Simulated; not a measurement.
**Be2H2 (singlet): the correlation ladder at distance Be1–Be2 = 3.814 Å, cc-pVDZ**

How much of the correlation energy of Be2H2 (singlet) does each wave-function method recover here?

Program: an electronic-structure code, Gaussian basis. Level of theory: cc-pVDZ, core rule «outside noble gas», up to 2 orbitals frozen. These are calculated values, not measurements.

The runs, in order: UHF; CCSD(T) on RHF; CCSD(T) on UHF; BCCD(T) on RHF; CISD; CCSDT(Q) on RHF; CCSDT(Q) on UHF; CASSCF and MRCISD+Q, 2 electrons in 2 orbitals; CASSCF and NEVPT2, 2 electrons in 2 orbitals; Full CI.

27 further runs of the same task are left out: 15 for a known fault of the program, 10 that didn't finish, 2 set aside as unsound or not needed.

## (1) What is computed

The geometry derives from a PBE0/def2-TZVP stationary point (not a proven minimum). One bond is set to the value named and the two fragments are kept rigid.

4 atoms, charge 0, spin multiplicity 1.

Atoms are counted from 1 here; the program's logs count them from 0.

Bond lengths: Be1–H3 1.348 Å, Be2–H4 1.348 Å.

In the tables R marks a restricted determinant and U an unrestricted one; 'pair' is the active space of 2 electrons in 2 orbitals; energies count from the table's Hartree-Fock row.

## (2) UHF

Input file in.yaml:

```yaml
crystal:
  periodic: [false, false, false]
  atoms:
    - {symbol: Be, position_ang: [0.000000, 0.000000, 1.907000]}
    - {symbol: Be, position_ang: [0.000000, 0.000000, -1.907000]}
    - {symbol: H, position_ang: [0.000000, 0.000000, 3.254518]}
    - {symbol: H, position_ang: [0.000000, 0.000000, -3.254518]}
basis:
  gaussian: {orbitals: cc-pVDZ}
magnetization: {spin_polarized: true, initial_magnetization: 0}
hamiltonian: {xc: hf}
output: {orbitals: {seedname: orbitals}}
```

Launch:

```
dft run in.yaml --threads 1 --pin off --events-out ev --progress --plain --max-ram 2393MiB
```

Standard output:

```text
Functional definition: HF
  name "HF"
  cite "Fock, Z. Phys. 61, 126 (1930) doi:10.1007/BF01340294"
  parent pbe
  exchange = exact_x
  correlation = 0
428 factors; their error is unknown
mean field evaluation 1: about -822.5177 eV, gradient 7.3e0 eV
mean field evaluation 2: about -823.6239 eV, gradient 2.8e0 eV
mean field evaluation 4: about -823.8148 eV, gradient 2.6e-1 eV
mean field evaluation 8: about -823.8009 eV, gradient 6.3e-5 eV
mean field evaluation 16: about -824.5975 eV, gradient 8.1e-3 eV
mean field evaluation 32: about -820.8900 eV, gradient 4.3e0 eV
mean field -824.59531253 eV, -30.3033188046 hartree, gradient 1.3e-5 eV, S^2 0.811627; 3 other end points of the search recorded, 0 dependent functions left out
reference -824.59531253 eV, -30.3033188046 hartree; 5, 5 occupied and 33, 33 virtual orbitals, 428 factors
Total energy: -824.59531253 eV, -30.3033188046 hartree
```

Run time: 0.18 s. Hardware: 1 thread of Arm Neoverse V1, shared host.

From the report: ⟨S²⟩ of the determinant 0.812 (pure singlet: 0.00). The determinant is far from a pure spin state, so its energy mixes those of several spin states (harmless only where they are near-degenerate, as at dissociation).

The unrestricted solution breaks the spin symmetry, so the restricted determinant is unstable here.

## (3) CCSD(T) on RHF

in.yaml, as its differences from that of step 2:

```diff
@@ -9,4 +9,4 @@
   gaussian: {orbitals: cc-pVDZ}
-magnetization: {spin_polarized: true, initial_magnetization: 0}
-hamiltonian: {xc: hf}
-output: {orbitals: {seedname: orbitals}}
+magnetization: {spin_polarized: false}
+correlation: {method: ccsd_t, electrons: outside_noble_gas}
+output: {forces: true}
```

Launched as before.

Standard output, shortened:

```text
Functional definition: HF
  name "HF"
  cite "Fock, Z. Phys. 61, 126 (1930) doi:10.1007/BF01340294"
  parent pbe
[...]
348 factors; integrals over basis functions are off by at most 8.7e-4 eV
[...]
mean field -823.80088340 eV, -30.2741240727 hartree, gradient 7.7e-6 eV, S^2 0.000000; 0 other end points of the search recorded, 0 dependent functions left out; unrestricted orbitals would lower it
2 core orbitals not correlated: weight in the atoms' cores, before any rotation towards them, 1.000 or more for the frozen orbitals, at most 0.000 for the correlated occupied ones
reference -823.80088340 eV, -30.2741240727 hartree; 3, 3 occupied and 33, 33 virtual orbitals, 348 factors
second order -2.24574725 eV of doubles, -0.00000000 eV of singles
cycle   1  -2.79627143 eV  change   -5.5e-1 eV  update   9.8e-2
[...]
cycle  11  -3.22112662 eV  change   -4.0e-7 eV  update   2.8e-6
perturbative correction -0.09418427 eV, -0.0034612080 hartree
[...]
Total energy: -827.11619428 eV, -30.3959595004 hartree
Atom 0 at     0.000000     0.000000     1.907000 Å, force     0.000000     0.000000    -1.054961 eV/Å
Atom 1 at     0.000000     0.000000    -1.907000 Å, force     0.000000     0.000000     1.054961 eV/Å
Atom 2 at     0.000000     0.000000     3.254518 Å, force    -0.000000    -0.000000     0.083327 eV/Å
Atom 3 at     0.000000     0.000000    -3.254518 Å, force    -0.000000     0.000000    -0.083327 eV/Å
Dipole moment:    -0.000000    -0.000000    -0.000000 e Å
```

Run time: 0.54 s. Hardware: 1 thread of Arm Neoverse V1, shared host.

From the report: correlation -3.3153 eV; T1 0.027; largest double amplitude 0.34.

## (4) CCSD(T) on UHF

in.yaml, as its differences from that of step 3:

```diff
@@ -9,3 +9,3 @@
   gaussian: {orbitals: cc-pVDZ}
-magnetization: {spin_polarized: false}
+magnetization: {spin_polarized: true, initial_magnetization: 0}
 correlation: {method: ccsd_t, electrons: outside_noble_gas}
```

Same command.

Standard output, shortened:

```text
Functional definition: HF
  name "HF"
  cite "Fock, Z. Phys. 61, 126 (1930) doi:10.1007/BF01340294"
  parent pbe
[...]
348 factors; integrals over basis functions are off by at most 8.7e-4 eV
[...]
mean field -824.59521652 eV, -30.3033152764 hartree, gradient 4.9e-6 eV, S^2 0.811618; 9 other end points of the search recorded, 0 dependent functions left out
determinant -824.59521652 eV, -30.3033152764 hartree, with singles and doubles -826.93395440 eV, -30.3892623083 hartree
determinant -822.05506665 eV, -30.2099664903 hartree, with singles and doubles -824.31778761 eV, -30.2931199521 hartree
determinant -821.56150843 eV, -30.1918285605 hartree, with singles and doubles -826.02204800 eV, -30.3557503661 hartree
determinant -821.21762672 eV, -30.1791911407 hartree, with singles and doubles -824.36243476 eV, -30.2947607046 hartree
[...]
2 core orbitals not correlated: weight in the atoms' cores, before any rotation towards them, 1.000 or more for the frozen orbitals, at most 0.000 for the correlated occupied ones
reference -824.59521652 eV, -30.3033152764 hartree; 3, 3 occupied and 33, 33 virtual orbitals, 348 factors
second order -1.58305067 eV of doubles, -0.00000000 eV of singles
cycle   1  -2.31746598 eV  change   -9.2e-2 eV  update   2.4e-2
[...]
cycle  16  -2.41286596 eV  change    8.4e-7 eV  update   5.6e-7
perturbative correction -0.07290946 eV, -0.0026793732 hartree
[...]
Total energy: -827.08099195 eV, -30.3946658384 hartree
Atom 0 at     0.000000     0.000000     1.907000 Å, force     0.000000    -0.000000    -1.088461 eV/Å
Atom 1 at     0.000000     0.000000    -1.907000 Å, force    -0.000000    -0.000000     1.088461 eV/Å
Atom 2 at     0.000000     0.000000     3.254518 Å, force    -0.000000     0.000000     0.057007 eV/Å
Atom 3 at     0.000000     0.000000    -3.254518 Å, force     0.000000     0.000000    -0.057007 eV/Å
Dipole moment:     0.000000     0.000000    -0.000000 e Å
```

Run time: 1.9 s. Hardware: 1 thread of Arm Neoverse V1, shared host.

From the report: ⟨S²⟩ of the determinant 0.812 (pure singlet: 0.00); correlation -2.4858 eV; T1 0.096; largest double amplitude 0.35. The determinant is far from a pure spin state, so its energy mixes those of several spin states (harmless only where they are near-degenerate, as at dissociation).

## (5) BCCD(T) on RHF

in.yaml, as its differences from that of step 4:

```diff
@@ -9,4 +9,3 @@
   gaussian: {orbitals: cc-pVDZ}
-magnetization: {spin_polarized: true, initial_magnetization: 0}
-correlation: {method: ccsd_t, electrons: outside_noble_gas}
-output: {forces: true}
+magnetization: {spin_polarized: false}
+correlation: {method: bccd_t, electrons: outside_noble_gas}
```

Same command.

Standard output, shortened:

```text
Functional definition: HF
  name "HF"
  cite "Fock, Z. Phys. 61, 126 (1930) doi:10.1007/BF01340294"
  parent pbe
[...]
348 factors; integrals over basis functions are off by at most 8.7e-4 eV
[...]
mean field -823.80088340 eV, -30.2741240727 hartree, gradient 7.7e-6 eV, S^2 0.000000; 0 other end points of the search recorded, 0 dependent functions left out; unrestricted orbitals would lower it
2 core orbitals not correlated: weight in the atoms' cores, before any rotation towards them, 1.000 or more for the frozen orbitals, at most 0.000 for the correlated occupied ones
reference -823.80088340 eV, -30.2741240727 hartree; 3, 3 occupied and 33, 33 virtual orbitals, 348 factors
second order -2.24574725 eV of doubles, -0.00000000 eV of singles
cycle   1  -2.81242246 eV  change   -5.7e-1 eV  update   9.8e-2
[...]
cycle  11  -3.21917939 eV  change    1.0e-7 eV  update   3.1e-6
perturbative correction -0.09650465 eV, -0.0035464805 hartree
Total energy: -827.11656744 eV, -30.3959732136 hartree
```

Run time: 0.36 s. Hardware: 1 thread of Arm Neoverse V1, shared host.

From the report: correlation -3.3157 eV; largest double amplitude 0.34.

## (6) CISD

in.yaml, as its differences from that of step 5:

```diff
@@ -9,3 +9,2 @@
   gaussian: {orbitals: cc-pVDZ}
-magnetization: {spin_polarized: false}
-correlation: {method: bccd_t, electrons: outside_noble_gas}
+correlation: {active_space: {ras: {orbitals: [3, 0, 33], electrons: 6, max_holes: 2, max_particles: 2}, fixed_orbitals: true}}
```

The command is unchanged.

Standard output:

```text
Functional definition: HF
  name "HF"
  cite "Fock, Z. Phys. 61, 126 (1930) doi:10.1007/BF01340294"
  parent pbe
  exchange = exact_x
  correlation = 0
348 factors; integrals over basis functions are off by at most 8.7e-4 eV
mean field evaluation 1: about -822.4327 eV, gradient 1.0e1 eV
mean field evaluation 2: about -822.4787 eV, gradient 1.0e1 eV
mean field evaluation 4: about -823.8028 eV, gradient 3.8e-1 eV
mean field evaluation 8: about -823.8009 eV, gradient 4.0e-5 eV
mean field -823.80088340 eV, -30.2741240727 hartree, gradient 7.7e-6 eV, S^2 0.000000; 0 other end points of the search recorded, 0 dependent functions left out
reference -823.80088340 eV, -30.2741240727 hartree; 5, 5 occupied and 33, 33 virtual orbitals, 348 factors
state -826.77025334 eV, -30.3832464054 hartree
Total energy: -826.77025334 eV, -30.3832464054 hartree
```

Run time: 1 s. Hardware: 1 thread of Arm Neoverse V1, shared host.

From the report: 2,154 determinants.

## (7) CCSDT(Q) on RHF

in.yaml, as its differences from that of step 6:

```diff
@@ -9,2 +9,3 @@
   gaussian: {orbitals: cc-pVDZ}
-correlation: {active_space: {ras: {orbitals: [3, 0, 33], electrons: 6, max_holes: 2, max_particles: 2}, fixed_orbitals: true}}
+magnetization: {spin_polarized: false}
+correlation: {method: ccsdt_q, electrons: outside_noble_gas}
```

The command is unchanged.

Standard output, shortened:

```text
Functional definition: HF
  name "HF"
  cite "Fock, Z. Phys. 61, 126 (1930) doi:10.1007/BF01340294"
  parent pbe
[...]
658 factors; integrals over basis functions are off by at most 2.3e-7 eV
[...]
mean field -823.80092983 eV, -30.2741257788 hartree, gradient 4.1e-6 eV, S^2 0.000000; 0 other end points of the search recorded, 0 dependent functions left out; unrestricted orbitals would lower it
2 core orbitals not correlated: weight in the atoms' cores, before any rotation towards them, 1.000 or more for the frozen orbitals, at most 0.000 for the correlated occupied ones
reference -823.80092983 eV, -30.2741257788 hartree; 3, 3 occupied and 33, 33 virtual orbitals, 658 factors
second order -2.24581257 eV of doubles, -0.00000000 eV of singles
cycle   1  -2.79630907 eV  change   -5.5e-1 eV  update   1.0e-1
[...]
cycle  16  -3.34850288 eV  change    6.0e-7 eV  update   3.1e-7
perturbative correction -0.00533712 eV, -0.0001961355 hartree
Total energy: -827.15476983 eV, -30.3973771255 hartree
```

Wall time 1.7 s (1 thread of Arm Neoverse V1, shared host).

From the report: correlation -3.3538 eV; T1 0.030; largest double amplitude 0.37.

## (8) CCSDT(Q) on UHF

in.yaml, as its differences from that of step 7:

```diff
@@ -9,3 +9,3 @@
   gaussian: {orbitals: cc-pVDZ}
-magnetization: {spin_polarized: false}
+magnetization: {spin_polarized: true, initial_magnetization: 0}
 correlation: {method: ccsdt_q, electrons: outside_noble_gas}
```

The command is unchanged.

Standard output, shortened:

```text
Functional definition: HF
  name "HF"
  cite "Fock, Z. Phys. 61, 126 (1930) doi:10.1007/BF01340294"
  parent pbe
[...]
658 factors; integrals over basis functions are off by at most 2.3e-7 eV
[...]
mean field -824.59531074 eV, -30.3033187388 hartree, gradient 5.9e-6 eV, S^2 0.811627; 9 other end points of the search recorded, 0 dependent functions left out
determinant -824.59531074 eV, -30.3033187388 hartree, with singles and doubles -826.93404830 eV, -30.3892657590 hartree
determinant -822.05516924 eV, -30.2099702604 hartree, with singles and doubles -824.31790335 eV, -30.2931242053 hartree
determinant -821.56157167 eV, -30.1918308844 hartree, with singles and doubles -826.02217667 eV, -30.3557550948 hartree
determinant -821.21768576 eV, -30.1791933104 hartree, with singles and doubles -824.36254272 eV, -30.2947646721 hartree
determinant -823.80092983 eV, -30.2741257788 hartree, with singles and doubles -827.05026501 eV, -30.3935366445 hartree
2 core orbitals not correlated: weight in the atoms' cores, before any rotation towards them, 1.000 or more for the frozen orbitals, at most 0.000 for the correlated occupied ones
reference -824.59531074 eV, -30.3033187388 hartree; 3, 3 occupied and 33, 33 virtual orbitals, 658 factors
second order -1.58308023 eV of doubles, -0.00000000 eV of singles
cycle   1  -1.99112233 eV  change   -4.1e-1 eV  update   6.2e-2
[...]
cycle  24  -2.55155902 eV  change   -1.9e-7 eV  update   8.3e-8
perturbative correction -0.00818829 eV, -0.0003009141 hartree
Total energy: -827.15505804 eV, -30.3973877173 hartree
```

Wall time 8 s (1 thread of Arm Neoverse V1, shared host).

From the report: ⟨S²⟩ of the determinant 0.812 (pure singlet: 0.00); correlation -2.5597 eV; T1 0.130; largest double amplitude 0.49. The determinant is far from a pure spin state, so its energy mixes those of several spin states (harmless only where they are near-degenerate, as at dissociation).

## (9) CASSCF and MRCISD+Q, 2 electrons in 2 orbitals

in.yaml, as its differences from that of step 8:

```diff
@@ -9,3 +9,2 @@
   gaussian: {orbitals: cc-pVDZ}
-magnetization: {spin_polarized: true, initial_magnetization: 0}
-correlation: {method: ccsdt_q, electrons: outside_noble_gas}
+correlation: {method: fic_mrcisd_q, electrons: outside_noble_gas, active_space: {window: {electrons: 2, orbitals: 2}}}
```

Launched as before.

Standard output, shortened:

```text
Functional definition: HF
  name "HF"
  cite "Fock, Z. Phys. 61, 126 (1930) doi:10.1007/BF01340294"
  parent pbe
[...]
348 factors; integrals over basis functions are off by at most 8.7e-4 eV
[...]
mean field -823.80088340 eV, -30.2741240727 hartree, gradient 7.7e-6 eV, S^2 0.000000; 0 other end points of the search recorded, 0 dependent functions left out; unrestricted orbitals would lower it
reference -823.80088340 eV, -30.2741240727 hartree; 5, 5 occupied and 33, 33 virtual orbitals, 348 factors
state -824.94407622 eV, -30.3161356338 hartree
contracted CI cycle   1: correlation 0.00000000 eV, 0.0000000000 hartree, residual 1.03e1 eV
contracted CI cycle   2: correlation -2.03198811 eV, -0.0746741858 hartree, residual 1.61e0 eV
contracted CI cycle   3: correlation -2.09041464 eV, -0.0768213211 hartree, residual 4.39e-1 eV
contracted CI cycle   4: correlation -2.09876644 eV, -0.0771282439 hartree, residual 1.97e-1 eV
contracted CI cycle   5: correlation -2.09980093 eV, -0.0771662607 hartree, residual 5.58e-2 eV
contracted CI cycle   6: correlation -2.09989756 eV, -0.0771698119 hartree, residual 2.27e-2 eV
contracted CI cycle   7: correlation -2.09991405 eV, -0.0771704179 hartree, residual 8.93e-3 eV
contracted CI cycle   8: correlation -2.09991679 eV, -0.0771705188 hartree, residual 4.40e-3 eV
contracted CI cycle   9: correlation -2.09991736 eV, -0.0771705395 hartree, residual 2.12e-3 eV
contracted CI cycle  10: correlation -2.09991750 eV, -0.0771705447 hartree, residual 7.94e-4 eV
state -824.94407622 eV, -30.3161356338 hartree; corrected -827.17188294 eV, -30.3980060207 hartree
Total energy: -827.17188294 eV, -30.3980060207 hartree
```

It took 0.36 s on 1 thread of Arm Neoverse V1, shared host.

From the report: 2 determinants; active occupations 1.69, 0.31.

## (10) CASSCF and NEVPT2, 2 electrons in 2 orbitals

in.yaml, as its differences from that of step 9:

```diff
@@ -9,2 +9,2 @@
   gaussian: {orbitals: cc-pVDZ}
-correlation: {method: fic_mrcisd_q, electrons: outside_noble_gas, active_space: {window: {electrons: 2, orbitals: 2}}}
+correlation: {method: sc_nevpt2, electrons: outside_noble_gas, active_space: {window: {electrons: 2, orbitals: 2}}}
```

The command is unchanged.

Standard output:

```text
Functional definition: HF
  name "HF"
  cite "Fock, Z. Phys. 61, 126 (1930) doi:10.1007/BF01340294"
  parent pbe
  exchange = exact_x
  correlation = 0
348 factors; integrals over basis functions are off by at most 8.7e-4 eV
mean field evaluation 1: about -822.4327 eV, gradient 1.0e1 eV
mean field evaluation 2: about -822.4787 eV, gradient 1.0e1 eV
mean field evaluation 4: about -823.8028 eV, gradient 3.8e-1 eV
mean field evaluation 8: about -823.8009 eV, gradient 4.0e-5 eV
mean field -823.80088340 eV, -30.2741240727 hartree, gradient 7.7e-6 eV, S^2 0.000000; 0 other end points of the search recorded, 0 dependent functions left out; unrestricted orbitals would lower it
reference -823.80088340 eV, -30.2741240727 hartree; 5, 5 occupied and 33, 33 virtual orbitals, 348 factors
state -824.94407622 eV, -30.3161356338 hartree
state -824.94407622 eV, -30.3161356338 hartree; corrected -826.50055010 eV, -30.3733349941 hartree
Total energy: -826.50055010 eV, -30.3733349941 hartree
```

It took 0.18 s on 1 thread of Arm Neoverse V1, shared host.

From the report: 2 determinants; active occupations 1.69, 0.31.

## (11) Full CI

in.yaml, as its differences from that of step 10:

```diff
@@ -9,2 +9,2 @@
   gaussian: {orbitals: cc-pVDZ}
-correlation: {method: sc_nevpt2, electrons: outside_noble_gas, active_space: {window: {electrons: 2, orbitals: 2}}}
+correlation: {method: fci, electrons: outside_noble_gas}
```

The command is unchanged.

Standard output:

```text
Functional definition: HF
  name "HF"
  cite "Fock, Z. Phys. 61, 126 (1930) doi:10.1007/BF01340294"
  parent pbe
  exchange = exact_x
  correlation = 0
658 factors; integrals over basis functions are off by at most 2.3e-7 eV
mean field evaluation 1: about -822.4340 eV, gradient 1.0e1 eV
mean field evaluation 2: about -822.4795 eV, gradient 1.0e1 eV
mean field evaluation 4: about -823.8011 eV, gradient 3.7e-1 eV
mean field evaluation 8: about -823.8009 eV, gradient 3.8e-5 eV
mean field -823.80092983 eV, -30.2741257788 hartree, gradient 4.1e-6 eV, S^2 0.000000; 0 other end points of the search recorded, 0 dependent functions left out; unrestricted orbitals would lower it
mean field evaluation 16: about -824.5953 eV, gradient 3.8e-2 eV
2 core orbitals not correlated: weight in the atoms' cores, before any rotation towards them, 1.000 or more for the frozen orbitals, at most 0.000 for the correlated occupied ones
reference -823.80092983 eV, -30.2741257788 hartree; 3, 3 occupied and 33, 33 virtual orbitals, 658 factors
state -827.15631345 eV, -30.3974338526 hartree
Total energy: -827.15631345 eV, -30.3974338526 hartree
```

Run time: 47 s. Hardware: 1 thread of Arm Neoverse V1, shared host; peak memory 0.63 GiB.

From the report: 6,412,900 determinants, symmetry Ag.

## (12) Natural occupations

Natural occupations of the FCI state about the gap (report; correlated orbitals 1 to 10): 1.950, 1.949, 1.693, 0.279, 0.017, 0.017, 0.017, 0.015, 0.013, 0.013. The count of effectively unpaired electrons, Σ n²(2 − n)², is 0.53; a single determinant of this spin has 0.

## (13) Misses and costs

The yardstick is full CI for this spin, exact in this basis with these frozen cores. Rows without a time come out of other runs: HF, MP2 and CCSD of CCSD(T), CCSDT of CCSDT(Q), CASSCF and MRCISD of the multireference runs. The times of RCCSD(T), UCCSD(T) include forces.

Differences are taken before rounding.

| method | energy from the lowest RHF (meV) | from FCI (meV) | time |
| --- | --- | --- | --- |
| RHF | 0.0 | +3355.4 |  |
| UHF | -794.3 | +2561.1 |  |
| RMP2 | -2245.7 | +1109.7 |  |
| UMP2 | -2377.4 | +978.0 |  |
| CISD | -2969.4 | +386.1 | 1 s |
| RCCSD | -3221.1 | +134.3 |  |
| UCCSD | -3207.2 | +148.2 |  |
| RCCSD(T) | -3315.3 | +40.1 | 0.54 s |
| UCCSD(T) | -3280.1 | +75.3 | 1.9 s |
| BCCD(T) | -3315.7 | +39.7 | 0.36 s |
| RCCSDT | -3348.5 | +6.9 |  |
| UCCSDT | -3346.0 | +9.4 |  |
| RCCSDT(Q) | -3353.9 | +1.5 | 1.7 s |
| UCCSDT(Q) | -3354.2 | +1.3 | 8 s |
| CASSCF pair | -1143.2 | +2212.2 |  |
| NEVPT2 pair | -2699.7 | +655.8 | 0.18 s |
| MRCISD pair | -3243.1 | +112.3 |  |
| MRCISD+Q pair | -3371.0 | -15.6 | 0.36 s |
| FCI | -3355.4 | 0 | 47 s |

Among the levels timed on like hardware and quicker than the yardstick, those that no quicker one beats, quickest first: NEVPT2 pair (0.18 s, +655.8 meV); MRCISD+Q pair (0.36 s, -15.6 meV); RCCSDT(Q) (1.7 s, +1.5 meV); UCCSDT(Q) (8 s, +1.3 meV).

## (14) Results

| quantity | value |
| --- | --- |
| FCI below the RHF energy | -3.3554 eV |
| RMP2 from FCI | +1109.7 meV |
| UMP2 from FCI | +978.0 meV |
| RCCSD from FCI | +134.3 meV |
| RCCSD(T) from FCI | +40.1 meV |
| UCCSD(T) from FCI | +75.3 meV |
| RCCSDT(Q) from FCI | +1.5 meV |
| UCCSDT(Q) from FCI | +1.3 meV |
| NEVPT2 pair from FCI | +655.8 meV |
| MRCISD+Q pair from FCI | -15.6 meV |
| levels within 1 kcal/mol (43 meV) | RCCSD(T), BCCD(T), RCCSDT, UCCSDT, RCCSDT(Q), UCCSDT(Q), MRCISD+Q pair |
| T1 diagnostic | 0.027 |
| effectively unpaired electrons | 0.53 |

In words: RCCSD(T) misses by +40.1 meV, 1.2 % of the correlation energy. CCSD(T) misses by +40.1 meV on the restricted determinant and by +75.3 meV on the unrestricted one; the two need not hold the same state or core. MRCISD+Q pair falls below full CI: the +Q correction isn't variational, and the cores differ from full CI's. The occupations show some static correlation. Of the multireference levels listed MRCISD+Q pair comes nearest in total energy (-15.6 meV), which doesn't show that its space is the better one. These misses are within one basis, not against nature.

For cost: UCCSDT(Q) gets within 1.3 meV in 8 s, where FCI took 47 s; the quickest level in the cost chart, NEVPT2 pair, takes 0.18 s and misses by 655.8 meV.
